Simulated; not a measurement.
# Mg2Si: response to strain

Mg2Si is deformed so: equal xx and yy strain of -1 %. What stress and forces result, by LAPW, PAW and all-electron datasets made for the crystal?

Computed with an electronic-structure code (DFT LDA, scalar-relativistic, unless a step's input says otherwise).

## Step 1: Starting point

Symmetry: Fm-3m, No. 225, cubic system. The conventional cell has a = 6.390 Å, b = 6.390 Å, c = 6.390 Å, α = 90.00°, β = 90.00°, γ = 90.00°. Around Mg (site symmetry -43m) lie 4 Si at 2.77 Å. Si (site symmetry m-3m) is surrounded by 8 Mg at 2.77 Å.

Coordinates:

```cif
data_structure
_symmetry_space_group_name_H-M 'Fm-3m'
_symmetry_Int_Tables_number 225
_cell_length_a 6.3900
_cell_length_b 6.3900
_cell_length_c 6.3900
_cell_angle_alpha 90.000
_cell_angle_beta 90.000
_cell_angle_gamma 90.000
_cell_volume 260.92
loop_
_atom_site_label
_atom_site_type_symbol
_atom_site_symmetry_multiplicity
_atom_site_Wyckoff_symbol
_atom_site_fract_x
_atom_site_fract_y
_atom_site_fract_z
_atom_site_occupancy
Mg1 Mg 8 c 0.25000 0.75000 0.75000 1
Si1 Si 4 a 0.00000 0.00000 0.00000 1
```

The file gives the conventional cell by its symmetry; the runs use the cell typed in the input.

Atoms are numbered in the order of the input: Mg1, Mg2, Si3.

## Step 2: After the deformation

Space group Fm-3m before, I4/mmm after.

## Step 3: Full-potential LAPW

input.yaml reads:

```yaml
crystal:
  lattice:
    - [0.0, 3.16305, 3.195]
    - [3.16305, 0.0, 3.195]
    - [3.16305, 3.16305, 0.0]
  atoms:
    - { symbol: Mg, position: [0.25, 0.25, 0.25] }
    - { symbol: Mg, position: [0.75, 0.75, 0.75] }
    - { symbol: Si, position: [0.0, 0.0, 0.0] }
kpoints:
  mp_grid: { grid: [11, 11, 11] }
  band_path:
    path:
      - [0.0, 0.0, 0.0]
      - [0.0, 0.5, 0.5]
      - [0.25, 0.75, 0.5]
      - [0.0, 0.5, 0.0]
      - [0.0, 0.0, 0.0]
      - [0.5, 0.5, 0.0]
      - [0.3725125, 0.6274875, 0.0]
      - [-0.3725125, 0.3725125, 0.0]
      - [0.0, 0.0, 0.0]
    npoints: 5
scf:
  occupations: { method: fermi_dirac, width: 0.05 }
hamiltonian:
  xc: lda
  pseudopotentials: { kind: all_electron, lapw: { basis_error: 0.001 } }
output:
  forces: true
  stress: true
  eigenvalues: true
```

Command:

```console
> dft run input.yaml --threads 1 --pin off --max-ram 4096MiB --backend cpu --events-out ev --progress --plain --runs-dir out
```

Standard output (excerpt; [...] marks lines left out):

```text
LAPW: plane waves up to 6.276 Å⁻¹, error target 1.0e-3 eV per atom; small_component_spin mean_spin; Mg in spheres of 1.419 Å, 10 of its electrons in bands, Dirac shells []; Si in spheres of 1.330 Å, 12 of its electrons in bands, Dirac shells []
[...]
Pseudopotentials: kind: all_electron
Pseudopotential: Mg, LAPW, valence charge 10, Koelling and Harmon's equation, gaussian nucleus
Pseudopotential: Si, LAPW, valence charge 12, Koelling and Harmon's equation, gaussian nucleus
Functional definition: SPW92
[...]
Crystal: 3 atoms, lattice volume = 63.931 Å³
Basis set: ecut = 150.04602123947657 eV, 275 PW (Γ), exchange–correlation at level 2
Bands: 20, of which v1, the nominal top of the filled ones, is band 16 counted from 1 (15 counted from 0)
Symmetry: 16 space group operations
Space group: I4/mmm (ITA 139), of the structure as read, at distance tolerance 4.0e-5 Å
k-points: 126 of 1331
[...]
SCF iter   1: F=—  HF=-18724.766789 eV  |F-HF|=—  |Δ(HF+E_count)|=         —  Δρ=3.32e-2  dr2=1.76e0  ethr=5.50e-3  ⟨swp⟩=2.0  Hψ=17672  notcnv=0
[...]
SCF iter   7: F=-18724.167118 eV  HF=-18724.167118 eV  |F-HF|=7.93e-10  |Δ(HF+E_count)|=   3.19e-8  Δρ=1.77e-6  dr2=1.48e-9  ethr=4.23e-10  ⟨swp⟩=2.1  Hψ=6726  notcnv=0
[...]
NSCF: frozen V_eff on 41 k-points
SCF converged after 7 iterations
Free energy (F): -18724.167118 eV
[...]
E sigma→0 (E₀):  -18724.166751 eV
Entropy (-TS):   -0.000734 eV (-0.245 meV/atom)
Fermi energy:    6.042736 eV
[...]
--- Forces (eV/Å), atoms counted from 1 ---
  atom   1  Mg     0.00000000     0.00000000     0.00000000
  atom   2  Mg     0.00000000     0.00000000     0.00000000
  atom   3  Si     0.00000000    -0.00000000    -0.00000000
[...]
--- Stress (GPa, compression-positive) ---
       -1.932322       0.000000       0.000000
        0.000000      -1.932322       0.000000
        0.000000       0.000000      -2.854288
  P = ⅓ Tr σ = -2.2396 GPa (-22.396 kbar)
--- Band table (eV; the first three rows and the last of 126) ---
  k-point 0: bands = ["-126.3691", "-83.2059", "-83.2045", "-83.2045", "-69.3209", "-69.3175", "-36.7467", "-36.7467", "-36.7434", "-36.7309", "-36.7309", "-36.7299", "-3.1966", "5.9036", "5.9483", "5.9483", "7.6723", "8.4362", "8.4362", "8.4872"]
[...]
```

It took 9.3 s on 1 thread of Intel Xeon 6975P-C (Granite Rapids), shared host; peak memory 0.43 GiB.

This run gives: pressure -2.24 GPa; gap 0.14 eV, indirect from Γ to X.

## Step 4: Frozen-core PAW

input.yaml reads:

```yaml
crystal:
  lattice:
    - [0.0, 3.16305, 3.195]
    - [3.16305, 0.0, 3.195]
    - [3.16305, 3.16305, 0.0]
  atoms:
    - { symbol: Mg, position: [0.25, 0.25, 0.25] }
    - { symbol: Mg, position: [0.75, 0.75, 0.75] }
    - { symbol: Si, position: [0.0, 0.0, 0.0] }
kpoints:
  mp_grid: { grid: [11, 11, 11] }
scf:
  occupations: { method: fermi_dirac, width: 0.05 }
hamiltonian:
  xc: lda
  pseudopotentials: { kind: paw }
output:
  forces: true
  stress: true
  eigenvalues: true
  efg: { contact_densities: true }
```

Command:

```console
> dft run input.yaml --threads 1 --pin off --max-ram 4096MiB --backend cpu --events-out ev --progress --plain --runs-dir out
```

Standard output (excerpt; [...] marks lines left out):

```text
[...]
Pseudopotentials: kind: paw
Pseudopotential: Mg, paw, valence charge 10, recommended cutoff 420 eV (normal)
Pseudopotential: Si, paw, valence charge 4, recommended cutoff 420 eV (normal)
Functional definition: SPW92
[...]
Crystal: 3 atoms, lattice volume = 63.931 Å³
Basis set: ecut = 420 eV, 1243 PW (Γ)
Bands: 16, of which v1, the nominal top of the filled ones, is band 12 counted from 1 (11 counted from 0)
Symmetry: 16 space group operations
Space group: I4/mmm (ITA 139), of the structure as read, at distance tolerance 4.0e-5 Å
k-points: 126 of 1331
[...]
SCF iter   1: F=—  HF=-4412.371600 eV  |F-HF|=—  |Δ(HF+E_count)|=         —  Δρ=7.56e-3  dr2=4.53e-2  ethr=1.77e-3  ⟨swp⟩=5.7  Hψ=10152  notcnv=0
[...]
SCF iter   6: F=-4412.352460 eV  HF=-4412.352460 eV  |F-HF|=1.02e-9  |Δ(HF+E_count)|=   1.17e-7  Δρ=2.50e-6  dr2=3.97e-9  ethr=4.17e-10  ⟨swp⟩=6.2  Hψ=8482  notcnv=0
[...]
--- Stress (GPa, compression-positive) ---
       -1.942197       0.000000       0.000000
        0.000000      -1.942197       0.000000
        0.000000       0.000000      -2.863397
  P = ⅓ Tr σ = -2.2493 GPa (-22.493 kbar)
--- PAW observables at the nuclei: V_zz in 10²¹ V/m², potentials from the cell's mean, atoms counted from 1 ---
  atom   1  Mg V_zz =    -0.004417   η = 0.0000   by run symmetry: allowed
            electrostatic potential = -1098.596486 V   contact ρ = 7716.317798 e/Å³
  atom   2  Mg V_zz =    -0.004417   η = 0.0000   by run symmetry: allowed
            electrostatic potential = -1098.596486 V   contact ρ = 7716.317798 e/Å³
  atom   3  Si V_zz =    +0.118226   η = 0.0000   by run symmetry: allowed
            electrostatic potential = -1358.041069 V   contact ρ = 12692.645490 e/Å³
--- Band table (eV; the first three rows and the last of 126) ---
  k-point 0: bands = ["-69.5350", "-69.5316", "-36.9685", "-36.9685", "-36.9651", "-36.9528", "-36.9528", "-36.9517", "-3.4036", "5.6978", "5.7424", "5.7424", "7.4665", "8.2261", "8.2261", "8.2770"]
[...]
```

Wall time 3.2 s (1 thread of Intel Xeon 6975P-C (Granite Rapids), shared host); peak memory 0.43 GiB.

Read from it: pressure -2.25 GPa; gap on the k mesh 0.19 eV (an odd mesh misses the zone boundary); Vzz Mg1 0.00 (η = 0.00), Si3 0.12 (η = 0.00) (10²¹ V/m²).

## Step 5: All-electron PAW on datasets made for the crystal

Edit input.yaml of step 4 so:

```diff
@@ -15,3 +15,3 @@
   xc: lda
-  pseudopotentials: { kind: paw }
+  pseudopotentials: { kind: all_electron, datasets: crystal }
 output:
```

Command:

```console
> dft run input.yaml --threads 1 --pin off --max-ram 4096MiB --backend cpu --events-out ev --progress --plain --runs-dir out
```

Standard output (excerpt; [...] marks lines left out):

```text
[...]
band count auto-derived: 9 (N_el = 8.0; filled up to band 4; 8 by the electrons, moments and atoms)
[...]
Pseudopotentials: kind: all_electron
Pseudopotential: Mg, paw, valence charge 10, recommended cutoff 140 eV (normal), Koelling and Harmon's equation, gaussian nucleus
Pseudopotential: Si, paw, valence charge 4, recommended cutoff 140 eV (normal), Koelling and Harmon's equation, gaussian nucleus
Functional definition: SPW92
[...]
Crystal: 3 atoms, lattice volume = 63.931 Å³
Basis set: ecut = 140 eV, 259 PW (Γ)
Bands: 9, of which v1, the nominal top of the filled ones, is band 4 counted from 1 (3 counted from 0)
Symmetry: 16 space group operations
Space group: I4/mmm (ITA 139), of the structure as read, at distance tolerance 4.0e-5 Å
k-points: 126 of 1331
[...]
--- Stress (GPa, compression-positive) ---
       -1.936278       0.000000       0.000000
        0.000000      -1.936278       0.000000
        0.000000       0.000000      -2.858021
  P = ⅓ Tr σ = -2.2435 GPa (-22.435 kbar)
  It holds what live shells' own plane waves past their cutoff add
--- PAW observables at the nuclei: V_zz in 10²¹ V/m², potentials from the cell's mean, atoms counted from 1 ---
  atom   1  Mg V_zz =    -0.003482   η = 0.0000   by run symmetry: allowed
            electrostatic potential = -1096.646172 V   contact ρ = 7720.591346 e/Å³
  atom   2  Mg V_zz =    -0.003482   η = 0.0000   by run symmetry: allowed
            electrostatic potential = -1096.646172 V   contact ρ = 7720.591346 e/Å³
  atom   3  Si V_zz =    +0.119227   η = 0.0000   by run symmetry: allowed
            electrostatic potential = -1354.716274 V   contact ρ = 12701.456610 e/Å³
--- Band table (eV; the first three rows and the last of 126) ---
  k-point 0: bands = ["-3.1967", "5.9037", "5.9483", "5.9483", "7.6722", "8.4362", "8.4362"]
[...]
```

Run time: 4.2 s. Hardware: 1 thread of Intel Xeon 6975P-C (Granite Rapids), shared host; peak memory 0.45 GiB.

Result: pressure -2.24 GPa; gap on the k mesh 0.19 eV (an odd mesh misses the zone boundary); Vzz Mg1 0 (by symmetry or below 0.004), Si3 0.12 (η = 0.00) (10²¹ V/m²).

## Step 6: Side by side

Stress (GPa, compression positive):

```csv
method,xx,yy,zz,yz,xz,xy
LAPW,-1.93,-1.93,-2.85,0.00,0.00,0.00
PAW,-1.94,-1.94,-2.86,0.00,0.00,0.00
crystal datasets,-1.94,-1.94,-2.86,0.00,0.00,0.00
```

| method | pressure (GPa) | gap on the k mesh (eV) | Vzz Mg1 (10²¹ V/m²) | Vzz Si3 (10²¹ V/m²) | SCF cycles, by the record's count |
| --- | --- | --- | --- | --- | --- |
| LAPW | -2.24 | 0.19 | – | – | 7 |
| PAW | -2.25 | 0.19 | 0.00 | 0.12 | 6 |
| crystal datasets | -2.24 | 0.19 | 0.00 | 0.12 | 7 |

## Step 7: Results

| quantity | value |
| --- | --- |
| pressure | LAPW -2.24, PAW -2.25, crystal datasets -2.24 GPa |
| largest shear or deviatoric stress (LAPW) | 0.61 GPa |

The largest part of the stress beyond the pressure is 0.61 GPa in size, in the zz component; the atoms are carried along and not relaxed. No run of the undeformed cell stands beside it, so pressure and stress hold what the given cell had before the change, as far as its symmetry allows. PAW: stress within 0.01 GPa of LAPW. Crystal datasets: stress within 0.01 GPa of LAPW.
